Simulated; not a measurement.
# Bi2Te3 (R-3m): SCF with some post-processing

Wanted for Bi2Te3 (R-3m): an SCF with some post-processing.

Computed with an electronic-structure code through its Python package. Level of theory: DFT LDA, plane waves, PAW.

### Step 1. The system

The structure is trigonal, space group R-3m (No. 166). Conventional cell: a = 4.386 Å, b = 4.386 Å, c = 30.497 Å, α = 90.00°, β = 90.00°, γ = 120.00°. Bi (site symmetry 3m) has 6 Te at 3.07 to 3.25 Å in its first shell of neighbours. Te (site symmetry -3m) is surrounded by 6 Bi at 3.25 Å. Te (site symmetry 3m) has 3 Bi at 3.07 Å in its first shell of neighbours.

No structure file is read: the coordinates are typed or built in the script.

### Step 2. Script

Contents of report.py:

```python
"""Bonding analysis of Bi2Te3."""

from pathlib import Path
import warnings

import dft
import matplotlib.pyplot as plt
import numpy as np

warnings.simplefilter("ignore", dft.DeckWarning)

vectors = np.array([
    [2.193, 1.266129, 10.165667],
    [-2.193, 1.266129, 10.165667],
    [0.0, -2.532258, 10.165667],
])
cell = (
    dft.Lattice.of(vectors)
    .atom("Bi", [0.4, 0.4, 0.4])
    .atom("Bi", [0.6, 0.6, 0.6])
    .atom("Te", [0.0, 0.0, 0.0])
    .atom("Te", [0.2095, 0.2095, 0.2095])
    .atom("Te", [0.7905, 0.7905, 0.7905])
)

model = (
    cell.calculation()
    .kpoints(6, 6, 6, center="gamma")
    .scf(tolerance=1e-09)
    .functional("LDA")
    .occupations("fixed")
    .density_of_states(energy_step=0.05, projected=True)
    .electric_field_gradient()
    .density()
    .electron_localization_function()
    .output_files(volumetric_format="npy")
    .band_table()
)
out = model.run(threads=1)
report = out.report

n_atoms = len(report["lattice"]["sites"])
print("F =", round(report["free_energy_ev"], 4), "eV for", n_atoms, "atoms")
print("E(sigma -> 0) =", round(report["energy_sigma0_ev"], 4), "eV, TS =", round(report["entropy_ts_ev"], 5), "eV")
print("closed by", report["closed_by"], "after", report["n_iterations"], "iterations")

dos = out.density_of_states()
energy = np.asarray(dos.energies_ev) - dos.fermi_ev
projected = out.projected_density_of_states()
fig, ax = plt.subplots(figsize=(5, 3.4))
for name in sorted({site.species for site in projected.sites}):
    curve = sum(np.sum(part.g_bin_mean_per_ev, axis=0) for site in projected.sites if site.species == name for shell in site.shells for part in shell.curves)
    ax.plot(energy, curve, label=name)
    window = (energy > -4) & (energy <= 0)
    print(f"{name}: {curve[window].sum() * (energy[1] - energy[0]):.3f} projected states in the 4 eV under E_F")
ax.set(xlim=(-8, 6), xlabel="E - E_F (eV)", ylabel="states/eV")
ax.legend()
fig.savefig("pdos.png", dpi=100)

for row in report["efg"]:
    print({k: round(v, 4) if isinstance(v, float) else v for k, v in row.items() if not isinstance(v, (list, dict))})

# ELF is 0.5 in a uniform gas and nears 1 where pairs localise
folder = Path(out.write_results("elf"))
elf = np.load(folder / "elf.npy")
peak = np.unravel_index(elf.argmax(), elf.shape)
print(f"largest ELF {elf.max():.3f} at grid fractions", np.round(np.array(peak) / elf.shape, 3))
for level in (0.2, 0.5, 0.7, 0.8, 0.9):
    print(f"share of the cell with ELF over {level}: {np.mean(elf > level):.3f}")

# direct or indirect, as far as the mesh can tell
levels = np.array(report["eigenvalues_ev"])
filled = round(report["n_electrons"] / 2)
top, bottom = levels[:, filled - 1], levels[:, filled]
print("top of band", filled, "at k =", report["kpoints_frac"][top.argmax()], f"{top.max():.4f} eV")
print("bottom of band", filled + 1, "at k =", report["kpoints_frac"][bottom.argmin()], f"{bottom.min():.4f} eV")
print(f"gap by band count {bottom.min() - top.max():.3f} eV, least direct gap {(bottom - top).min():.3f} eV")
```

### Step 3. Running it

Command:

```bash
python report.py
```

Q: Predict the main results. Wanted: free energy; gap on the mesh; highest ELF outside the cores.

**Answer**, as computed:

| quantity | value |
| --- | --- |
| free energy | -44654.3595 eV (-8930.8719 eV/atom) |
| gap on the mesh | 0.21 eV |
| highest ELF outside the cores | 0.69, beside Te, off the lines to its neighbours |

**Reading.** On the mesh the gap is 0.21 eV; the true edges may lie between its points. Against the measured gap of Bi2Te3, 0.14 eV (indirect; 300 K; ceramic; “Metavalently bonded tellurides: the essence of improved thermoelectric performance in elemental Te”, 2024, pmc:11014947), the calculated 0.21 eV is off by +50.3 %. 2 values of this kind are on record (0.14 to 0.17 eV); this one was drawn at random. No excitons or temperature enter the calculation. Reading the output:
- Spin-orbit coupling, left out here, can change this gap by several tenths of an eV, and inverted bands can meet off the mesh.
- The Fermi level of a run with fixed occupations marks the highest occupied state on its mesh, not mid-gap.
- Projections exist only for the shells that the potentials hold, and samples at single energies can miss narrow peaks.
- The crystal has a gap of about 0.21 eV on the mesh; bins of finite width blur the band edges.
- Densities and potentials on the grid are those of the valence electrons, and inside the cores they hang on the potentials used.
- Gaps and levels are Kohn-Sham values on a finite set of k-points, without spin-orbit coupling.
- The computed bands are complete only to about 4.4 eV above the Fermi level; beyond that the density of states is undercounted.
- The script silences the warnings on its input, which a real study should read.

**Sources of the measured values.**

“Metavalently bonded tellurides: the essence of improved thermoelectric performance in elemental Te”, 2024, pmc:11014947 reports, for a ceramic of Bi2Te3 at 300 K: band gap 0.14 eV (indirect).

Run times: of two timed runs behind this (inputs of 5 atoms), the shorter took 20 s of wall time and the longer 22 s, on one thread of Arm Neoverse V2. The hosts were shared with other jobs. The program was a development build.
